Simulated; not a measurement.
# TePt: stress in a strained cell

Aim: deform TePt (equal xx and yy strain of +2 %) and compute stress, forces and field gradients with LAPW, PAW and all-electron datasets made for the crystal.

Program: an electronic-structure code. Level of theory: DFT LDA, scalar-relativistic. These are calculated values, not measurements.

## Step 1: The starting structure

The structure is hexagonal, space group P6_3/mmc (No. 194). Conventional cell: a = 4.111 Å, b = 4.111 Å, c = 5.446 Å, α = 90.00°, β = 90.00°, γ = 120.00°. Te (site symmetry -6m2) is surrounded by 6 Pt at 2.74 Å. Pt (site symmetry -3m) has 2 Pt at 2.72 Å and 6 Te at 2.74 Å in its first shell of neighbours.

Coordinates:

```cif
data_structure
_symmetry_space_group_name_H-M 'P 1'
_symmetry_Int_Tables_number 1
_cell_length_a 4.1110
_cell_length_b 4.1110
_cell_length_c 5.4460
_cell_angle_alpha 90.000
_cell_angle_beta 90.000
_cell_angle_gamma 120.000
_cell_volume 79.71
loop_
_atom_site_label
_atom_site_type_symbol
_atom_site_fract_x
_atom_site_fract_y
_atom_site_fract_z
_atom_site_occupancy
Te1 Te 0.33333 0.66667 0.25000 1
Te2 Te 0.66667 0.33333 0.75000 1
Pt1 Pt 0.00000 0.00000 0.00000 1
Pt2 Pt 0.00000 0.00000 0.50000 1
```

Atoms are numbered in the order of the input: Te1, Te2, Pt3, Pt4.

## Step 2: The deformed structure

Space group P6_3/mmc before, P6_3/mmc after.

## Step 3: Full-potential LAPW

The input, input.yaml:

```yaml
crystal:
  lattice:
    - [4.1932198079, 0.0, 0.0]
    - [-2.0966099039, 3.6314348772, 0.0]
    - [0.0, 0.0, 5.446]
  atoms:
    - { symbol: Te, position: [0.3333333333, 0.6666666667, 0.25] }
    - { symbol: Te, position: [0.6666666667, 0.3333333333, 0.75] }
    - { symbol: Pt, position: [0.0, 0.0, 0.0] }
    - { symbol: Pt, position: [0.0, 0.0, 0.5] }
kpoints:
  mp_grid: { grid: [9, 9, 6] }
  band_path:
    path:
      - [0.0, 0.0, 0.0]
      - [0.5, 0.0, 0.0]
      - [0.3333333333, 0.3333333333, 0.0]
      - [0.0, 0.0, 0.0]
      - [0.0, 0.0, 0.5]
      - [0.5, 0.0, 0.5]
      - [0.3333333333, 0.3333333333, 0.5]
      - [0.0, 0.0, 0.5]
      - [0.5, 0.0, 0.5]
    npoints: 5
scf:
  occupations: { method: fermi_dirac, width: 0.05 }
hamiltonian:
  xc: lda
  pseudopotentials: { kind: all_electron, lapw: { basis_error: 0.001 } }
output:
  forces: true
  stress: true
  eigenvalues: true
```

Launch:

```
$ dft run input.yaml --threads 1 --pin off --max-ram 4096MiB --backend cpu --events-out ev --progress --plain --runs-dir out
```

The program printed (excerpt; [...] marks lines left out):

```text
LAPW: plane waves up to 8.603 Å⁻¹, error target 1.0e-3 eV per atom; small_component_spin mean_spin; Te in spheres of 1.361 Å, 24 of its electrons in bands, Dirac shells []; Pt in spheres of 1.361 Å, 42 of its electrons in bands, Dirac shells []
[...]
Pseudopotentials: kind: all_electron
Pseudopotential: Te, LAPW, valence charge 24, Koelling and Harmon's equation, gaussian nucleus
Pseudopotential: Pt, LAPW, valence charge 42, Koelling and Harmon's equation, gaussian nucleus
Functional definition: SPW92
[...]
Crystal: 4 atoms, lattice volume = 82.928 Å³
Basis set: ecut = 281.9605050546722 eV, 879 PW (Γ), exchange–correlation at level 2
Bands: 80, of which v1, the nominal top of the filled ones, is band 66 counted from 1 (65 counted from 0)
Symmetry: 24 space group operations
Space group: P63/mmc (ITA 194), of the structure as read, at distance tolerance 4.4e-5 Å
k-points: 48 of 486
[...]
SCF iter   1: F=—  HF=-1370823.735028 eV  |F-HF|=—  |Δ(HF+E_count)|=         —  Δρ=2.04e-2  dr2=2.03e-1  ethr=1.53e-4  ⟨swp⟩=3.0  Hψ=24789  notcnv=0
[...]
the basis was enlarged: its passes take 500.3 KiB over the memory plan, 1 of 1 planned eigensolver slots
[...]
SCF iter   7: F=-1370823.335354 eV  HF=-1370823.335354 eV  |F-HF|=0.00e0  |Δ(HF+E_count)|=   7.58e-7  Δρ=7.15e-6  dr2=2.10e-8  ethr=4.38e-10  ⟨swp⟩=2.0  Hψ=11058  notcnv=0
[...]
NSCF: frozen V_eff on 41 k-points
SCF converged after 7 iterations
Free energy (F): -1370823.335354 eV
[...]
E sigma→0 (E₀):  -1370823.325764 eV
Entropy (-TS):   -0.019181 eV (-4.795 meV/atom)
Fermi energy:    20.147456 eV
[...]
--- Forces (eV/Å), atoms counted from 1 ---
  atom   1  Te    -0.00000000    -0.00000000     0.00000000
  atom   2  Te     0.00000000     0.00000000     0.00000000
  atom   3  Pt     0.00000000     0.00000000    -0.00000000
  atom   4  Pt     0.00000000     0.00000000     0.00000000
[...]
--- Stress (GPa, compression-positive) ---
        1.502873      -0.000000       0.000000
        0.000000       1.502873       0.000000
        0.000000       0.000000       3.112657
  P = ⅓ Tr σ = 2.0395 GPa (20.395 kbar)
--- Band table (eV; the first three rows and the last of 48) ---
[...]
```

Wall time 1.7 min (1 thread of Arm Neoverse V2, shared host); peak memory 0.77 GiB.

This run gives: pressure 2.04 GPa; no gap.

## Step 4: Frozen-core PAW

The input, input.yaml:

```yaml
crystal:
  lattice:
    - [4.1932198079, 0.0, 0.0]
    - [-2.0966099039, 3.6314348772, 0.0]
    - [0.0, 0.0, 5.446]
  atoms:
    - { symbol: Te, position: [0.3333333333, 0.6666666667, 0.25] }
    - { symbol: Te, position: [0.6666666667, 0.3333333333, 0.75] }
    - { symbol: Pt, position: [0.0, 0.0, 0.0] }
    - { symbol: Pt, position: [0.0, 0.0, 0.5] }
kpoints:
  mp_grid: { grid: [9, 9, 6] }
scf:
  occupations: { method: fermi_dirac, width: 0.05 }
hamiltonian:
  xc: lda
  pseudopotentials: { kind: paw }
output:
  forces: true
  stress: true
  eigenvalues: true
  efg: { contact_densities: true }
  write_density: true
  write_potential: true
  elf: true
  volumetric_format: npy
```

Launch:

```
$ dft run input.yaml --threads 1 --pin off --max-ram 4096MiB --backend cpu --events-out ev --progress --plain --runs-dir out
```

The program printed (excerpt; [...] marks lines left out):

```text
Te, Pt: output.efg is read without spin–orbit coupling, which moves field gradients at and beside such atoms by some per cent and up to a factor of two; PAW files take it under magnetization.noncollinear and magnetization.spin_orbit
[...]
Pseudopotentials: kind: paw
Pseudopotential: Te, paw, valence charge 16, recommended cutoff 420 eV (normal)
Pseudopotential: Pt, paw, valence charge 18, recommended cutoff 420 eV (normal)
Functional definition: SPW92
[...]
Crystal: 4 atoms, lattice volume = 82.928 Å³
Basis set: ecut = 420 eV, 1585 PW (Γ)
Bands: 41, of which v1, the nominal top of the filled ones, is band 34 counted from 1 (33 counted from 0)
Symmetry: 24 space group operations
Space group: P63/mmc (ITA 194), of the structure as read, at distance tolerance 4.4e-5 Å
k-points: 48 of 486
[...]
--- Stress (GPa, compression-positive) ---
        1.477376       0.000000       0.000000
        0.000000       1.477376       0.000000
        0.000000       0.000000       3.097145
  P = ⅓ Tr σ = 2.0173 GPa (20.173 kbar)
--- PAW observables at the nuclei: V_zz in 10²¹ V/m², potentials from the cell's mean, atoms counted from 1 ---
  atom   1  Te V_zz =    -8.903138   η = 0.0000   by run symmetry: allowed
            electrostatic potential = -8656.001425 V   contact ρ = 1462998.703103 e/Å³
  atom   2  Te V_zz =    -8.903138   η = 0.0000   by run symmetry: allowed
            electrostatic potential = -8656.001425 V   contact ρ = 1462998.703103 e/Å³
  atom   3  Pt V_zz =    -9.386286   η = 0.0000   by run symmetry: allowed
            electrostatic potential = -16120.950739 V   contact ρ = 12038542.626108 e/Å³
  atom   4  Pt V_zz =    -9.386286   η = 0.0000   by run symmetry: allowed
            electrostatic potential = -16120.950739 V   contact ρ = 12038542.626108 e/Å³
--- Band table (eV; the first three rows and the last of 48) ---
[...]
```

Run time: 15 s. Hardware: 1 thread of Arm Neoverse V2, shared host; peak memory 0.48 GiB.

In short: pressure 2.02 GPa; no gap; Vzz Te1 -8.90 (η = 0.00), Pt3 -9.39 (η = 0.00) (10²¹ V/m²).

Density in a lattice plane of the grid's cell (edges 4.19 and 5.45 Å, at 0.000 of the third edge), which holds Pt.

Ten even steps from '0' (0.13 e/Å³) to '9' (12.02 e/Å³):
```
875200000000000257
542100000000000124
110000000000000001
000000000000000000
000000000000000000
000000000000000000
110000000000000001
542100000000000124
875200000000000257
986200000000000268
875200000000000257
542100000000000124
110000000000000001
000000000000000000
000000000000000000
000000000000000000
110000000000000001
542100000000000124
875200000000000257
986200000000000268
```
Columns run along the first of these edges and rows up along the second, over one cell in 18 and 20 even steps from the bottom left corner. Atoms in the plane (fractional): Pt at (0.00, 0.00), Pt at (0.00, 0.50).

ELF in the same plane.

Values, 12 rows by 10 columns:
```
0.66 0.60 0.38 0.29 0.27 0.27 0.27 0.29 0.38 0.60
0.37 0.32 0.27 0.31 0.40 0.43 0.40 0.31 0.27 0.32
0.30 0.27 0.25 0.33 0.43 0.45 0.43 0.33 0.25 0.27
0.37 0.32 0.27 0.31 0.40 0.43 0.40 0.31 0.27 0.32
0.66 0.60 0.38 0.29 0.27 0.27 0.27 0.29 0.38 0.60
0.67 0.66 0.45 0.28 0.20 0.15 0.20 0.28 0.45 0.66
0.66 0.60 0.38 0.29 0.27 0.27 0.27 0.29 0.38 0.60
0.37 0.32 0.27 0.31 0.40 0.43 0.40 0.31 0.27 0.32
0.30 0.27 0.25 0.33 0.43 0.45 0.43 0.33 0.25 0.27
0.37 0.32 0.27 0.31 0.40 0.43 0.40 0.31 0.27 0.32
0.66 0.60 0.38 0.29 0.27 0.27 0.27 0.29 0.38 0.60
0.67 0.66 0.45 0.28 0.20 0.15 0.20 0.28 0.45 0.66
```
Columns run along the first of these edges and rows up along the second, over one cell in 10 and 12 even steps from the bottom left corner. Atoms in the plane (fractional): Pt at (0.00, 0.00), Pt at (0.00, 0.50).

Both are smooth fields of the valence electrons: close to the nuclei they are not physical.

Maxima of ELF outside the ion cores: 0.52 beside Te, off the lines to its neighbours, 1.2 Å from Te.

## Step 5: All-electron PAW on datasets made for the crystal

Edit input.yaml of step 4 so:

```diff
@@ -16,3 +16,3 @@
   xc: lda
-  pseudopotentials: { kind: paw }
+  pseudopotentials: { kind: all_electron, datasets: crystal }
 output:
@@ -22,5 +22 @@
   efg: { contact_densities: true }
-  write_density: true
-  write_potential: true
-  elf: true
-  volumetric_format: npy
```

Launch:

```
$ dft run input.yaml --threads 1 --pin off --max-ram 4096MiB --backend cpu --events-out ev --progress --plain --runs-dir out
```

The program printed:

```text
hamiltonian.pseudopotentials.datasets: crystal makes datasets for this crystal and solves the spheres of its atoms anew in each pass: cutoff 260.0 eV, the density's 1040.0 eV; for an error of 0.50 meV an atom under PBE, 2.0 meV for the cell; an energy difference from a run of another recipe may be off by several times the error for the cell, under r2SCAN by more, where some 0.1 meV an atom stays at smaller errors; Te in spheres of 1.376 Å, 6 of its electrons in bands, 10 on its site; Pt in spheres of 1.360 Å, 10 of its electrons in bands, 8 on its site; only band paths and densities of states list, in semicore columns, the levels of the semicore shells that are solved separately: 4d of Te, 5s of Pt, 5p of Pt
band count auto-derived: 21 (N_el = 32.0; filled up to band 16; 20 by the electrons, moments and atoms)
Te, Pt: output.efg is read without spin–orbit coupling, which moves field gradients at and beside such atoms by some per cent and up to a factor of two; PAW files take it under magnetization.noncollinear and magnetization.spin_orbit
Engine: dft
Pseudopotentials: kind: all_electron
Pseudopotential: Te, paw, valence charge 16, recommended cutoff 260 eV (normal), Koelling and Harmon's equation, gaussian nucleus
Pseudopotential: Pt, paw, valence charge 18, recommended cutoff 260 eV (normal), Koelling and Harmon's equation, gaussian nucleus
Functional definition: SPW92
  exchange = slater_x
  correlation = pw_c
Crystal: 4 atoms, lattice volume = 82.928 Å³
Basis set: ecut = 260 eV, 783 PW (Γ)
Bands: 21, of which v1, the nominal top of the filled ones, is band 16 counted from 1 (15 counted from 0)
Symmetry: 24 space group operations
Space group: P63/mmc (ITA 194), of the structure as read, at distance tolerance 4.4e-5 Å
k-points: 48 of 486
Non-local potential: Te, projectors of the file, l = 0: 1, l = 1: 1
Non-local potential: Pt, projectors of the file, l = 0: 1, l = 1: 1, l = 2: 2
PAW form: soft (Blöchl's): semilocal exchange-correlation on the pseudo side does not see the compensation charge
PAW one-centre angular grid: Te, 110 points (default); XC on its mesh's 1857 points in the sphere
PAW one-centre angular grid: Pt, 590 points (default); XC on its mesh's 1813 points in the sphere
Initial density: superposition of atomic densities (neutral atoms: chi_scale 0, normalization atom)
Initial wavefunctions: pseudopotential atomic-orbital guess
Functional: x = slater, c = lda
iter 1 solved again at ethr=1.08e-2 eV; its pass at ethr=1.00e-1 eV (dr2=3.45e0 eV) is discarded
SCF iter   1: F=—  HF=-1370823.988768 eV  |F-HF|=—  |Δ(HF+E_count)|=         —  Δρ=5.78e-2  dr2=2.49e0  ethr=1.08e-2  ⟨swp⟩=3.3  Hψ=6169  notcnv=0
preconditioner: auto → Kerker (q_TF=auto, 2.328 Å⁻¹)  [metal: Δε(μ)=0.022 eV  Ē_g=7.769 eV  σ=0.050 eV  W_gap=0.11  n_scr=22 (ndim 8)  ℏωp=23.1 eV  f_vac=0.000  D(μ)=2.62/eV (n_scr^D=22)]
SCF iter   2: F=—  HF=-1370823.553891 eV  |F-HF|=—  |Δ(HF+E_count)|=   4.35e-1  Δρ=2.82e-2  dr2=5.66e-1  ethr=7.79e-3  ⟨swp⟩=2.0  Hψ=2017  notcnv=0  defer=1
SCF iter   3: F=—  HF=-1370823.325506 eV  |F-HF|=—  |Δ(HF+E_count)|=   2.28e-1  Δρ=7.58e-3  dr2=8.00e-2  ethr=1.77e-3  ⟨swp⟩=3.1  Hψ=2448  notcnv=0  defer=2
iter 4 solved again at ethr=1.14e-5 eV; its pass at ethr=2.50e-4 eV (dr2=3.63e-3 eV) is discarded
SCF iter   4: F=—  HF=-1370823.336920 eV  |F-HF|=—  |Δ(HF+E_count)|=   1.14e-2  Δρ=1.96e-3  dr2=3.37e-3  ethr=1.14e-5  ⟨swp⟩=2.2  Hψ=4610  notcnv=0  defer=3
SCF iter   5: F=—  HF=-1370823.336172 eV  |F-HF|=—  |Δ(HF+E_count)|=   7.48e-4  Δρ=7.47e-4  dr2=8.76e-4  ethr=1.05e-5  ⟨swp⟩=2.4  Hψ=1823  notcnv=0  defer=3
SCF iter   6: F=—  HF=-1370823.336035 eV  |F-HF|=—  |Δ(HF+E_count)|=   1.37e-4  Δρ=6.37e-4  dr2=3.58e-4  ethr=2.74e-6  ⟨swp⟩=3.0  Hψ=2425  notcnv=0  defer=2
SCF iter   7: F=—  HF=-1370823.335985 eV  |F-HF|=—  |Δ(HF+E_count)|=   4.98e-5  Δρ=2.28e-4  dr2=5.05e-5  ethr=1.12e-6  ⟨swp⟩=2.0  Hψ=1798  notcnv=0  defer=2
SCF iter   8: F=—  HF=-1370823.335978 eV  |F-HF|=—  |Δ(HF+E_count)|=   7.00e-6  Δρ=2.63e-5  dr2=9.11e-7  ethr=1.58e-7  ⟨swp⟩=2.2  Hψ=1806  notcnv=0  defer=1
SCF iter   9: F=—  HF=-1370823.335978 eV  |F-HF|=—  |Δ(HF+E_count)|=   2.70e-7  Δρ=1.03e-5  dr2=1.09e-7  ethr=2.85e-9  ⟨swp⟩=3.4  Hψ=2448  notcnv=0  defer=1
SCF iter  10: F=-1370823.335978 eV  HF=-1370823.335978 eV  |F-HF|=3.96e-9  |Δ(HF+E_count)|=   1.21e-8  Δρ=2.03e-6  dr2=5.48e-9  ethr=3.39e-10  ⟨swp⟩=3.0  Hψ=1897  notcnv=0  defer=2
SCF 1 converged in 10 iterations: F = -1370823.335981 eV  dr2 = 5.48e-9
  Residual-converged pass: ⟨swp⟩=3.2  Hψ=2381  notcnv=0  max |occ|·‖R‖ = 6.6e-6 eV (tolerance 6.7e-6 eV)  dr2=5.07e-9  dr2_onsite=2.89e-9  max |Δocc| = 1.4e-9
SCF converged after 10 iterations
Free energy (F): -1370823.335981 eV
Harris-Foulkes:  -1370823.335981 eV  (|F-HF|=3.96e-9)
Internal energy: -1370823.316800 eV  (E = F + TS)
E sigma→0 (E₀):  -1370823.326390 eV
Entropy (-TS):   -0.019181 eV (-4.795 meV/atom)
Past the cutoff: the bands carry plane waves up to 1.75 times it, of which those up to 1.5 times it add -0.000354 eV an atom, each by itself; the spheres take 0.000376 eV an atom off the energy for waves past 1.75 times it
By the cutoff:   a pressure is off by up to 0.008 GPa (1.2 times the spheres' own share and the shells' term, over an atom's volume, and 0.004 GPa: a bound that held against runs at twice the plane waves)
Past the cutoffs: a stress includes 0.0015 GPa for waves and charges beyond them, in addition to the slope of what the spheres take
In the spheres:  the bands' charges fall short by 1.0e-6 e at most (sound up to 1e-3), those of shells solved beside the bands by 3.4e-7 e (sound up to 5e-4)
Fermi energy:    20.147471 eV
--- Per-component energies (eV) ---
  The terms above E_closure are by the made datasets' own strengths, without shells solved beside the bands.
--- Forces (eV/Å), atoms counted from 1 ---
  atom   1  Te     0.00000000    -0.00000000     0.00000000
  atom   2  Te    -0.00000000     0.00000000     0.00000000
  atom   3  Pt    -0.00000000     0.00000000    -0.00000000
  atom   4  Pt     0.00000000    -0.00000000     0.00000000
  max |Σ_I F_I| component: 9.25e-18 eV/Å
--- Stress (GPa, compression-positive) ---
        1.503107       0.000000       0.000000
        0.000000       1.503107       0.000000
        0.000000       0.000000       3.113377
  P = ⅓ Tr σ = 2.0399 GPa (20.399 kbar)
  It holds what live shells' own plane waves past their cutoff add
--- PAW observables at the nuclei: V_zz in 10²¹ V/m², potentials from the cell's mean, atoms counted from 1 ---
  atom   1  Te V_zz =    -8.693080   η = -0.0000   by run symmetry: allowed
            electrostatic potential = -8651.812489 V   contact ρ = 1462803.508879 e/Å³
  atom   2  Te V_zz =    -8.693080   η = 0.0000   by run symmetry: allowed
            electrostatic potential = -8651.812489 V   contact ρ = 1462803.508879 e/Å³
  atom   3  Pt V_zz =    -9.502219   η = 0.0000   by run symmetry: allowed
            electrostatic potential = -16114.437189 V   contact ρ = 12031181.989206 e/Å³
  atom   4  Pt V_zz =    -9.502219   η = 0.0000   by run symmetry: allowed
            electrostatic potential = -16114.437189 V   contact ρ = 12031181.989206 e/Å³
--- Band table (eV; the first three rows and the last of 48) ---
  k-point 0: bands = ["5.7899", "8.7306", "12.7282", "13.7606", "13.7606", "14.3050", "15.7675", "15.7675", "16.6600", "16.6600", "18.2674", "18.2674", "18.4526", "18.4526", "20.4409", "20.9619", "21.7524", "21.8802", "22.4518"]
  k-point 1: bands = ["5.9177", "8.3669", "13.2253", "13.8804", "13.8804", "14.5312", "15.8740", "15.8740", "16.2663", "16.2663", "17.7390", "17.7390", "19.2571", "19.2571", "19.4772", "19.9569", "22.3219", "22.3219", "22.5453"]
  k-point 2: bands = ["6.2915", "7.6238", "14.2326", "14.2326", "14.3246", "15.1138", "15.5133", "15.5133", "16.1807", "16.1807", "17.1953", "17.1953", "18.1138", "18.5291", "20.2704", "20.2704", "21.9112", "21.9112", "23.5871"]
  k-point 47: bands = ["7.8268", "7.8268", "13.6883", "13.6883", "13.7578", "13.7578", "15.2801", "15.2801", "16.5851", "16.5851", "16.8559", "16.8559", "17.7881", "17.7881", "18.1538", "18.1538", "22.7706", "22.7706", "24.3388"]
```

Wall time 21 s (1 thread of Arm Neoverse V2, shared host); peak memory 0.74 GiB.

This run gives: pressure 2.04 GPa; no gap; Vzz Te1 -8.69 (η = 0.00), Pt3 -9.50 (η = 0.00) (10²¹ V/m²).

## Step 6: Side by side

Stress (GPa, compression positive):

```csv
method,xx,yy,zz,yz,xz,xy
LAPW,1.50,1.50,3.11,0.00,0.00,0.00
PAW,1.48,1.48,3.10,0.00,0.00,0.00
crystal datasets,1.50,1.50,3.11,0.00,0.00,0.00
```

| method | pressure (GPa) | Vzz Te1 (10²¹ V/m²) | Vzz Pt3 (10²¹ V/m²) | SCF cycles, by the record's count |
| --- | --- | --- | --- | --- |
| LAPW | 2.04 | – | – | 7 |
| PAW | 2.02 | -8.90 | -9.39 | 6 |
| crystal datasets | 2.04 | -8.69 | -9.50 | 10 |

## Step 7: Summary of results

| quantity | value |
| --- | --- |
| pressure | LAPW 2.04, PAW 2.02, crystal datasets 2.04 GPa |
| largest shear or deviatoric stress (LAPW) | 1.07 GPa |

The largest part of the stress beyond the pressure is 1.07 GPa in size, in the zz component; the atoms are carried along and not relaxed. No run of the undeformed cell stands beside it, so pressure and stress hold what the given cell had before the change, as far as its symmetry allows. PAW: stress within 0.03 GPa of LAPW. Crystal datasets: stress within 0.01 GPa of LAPW. Spin-orbit coupling is left out, though the cell holds Pt; in elements this heavy it can shift bands and gaps by tenths of an eV.
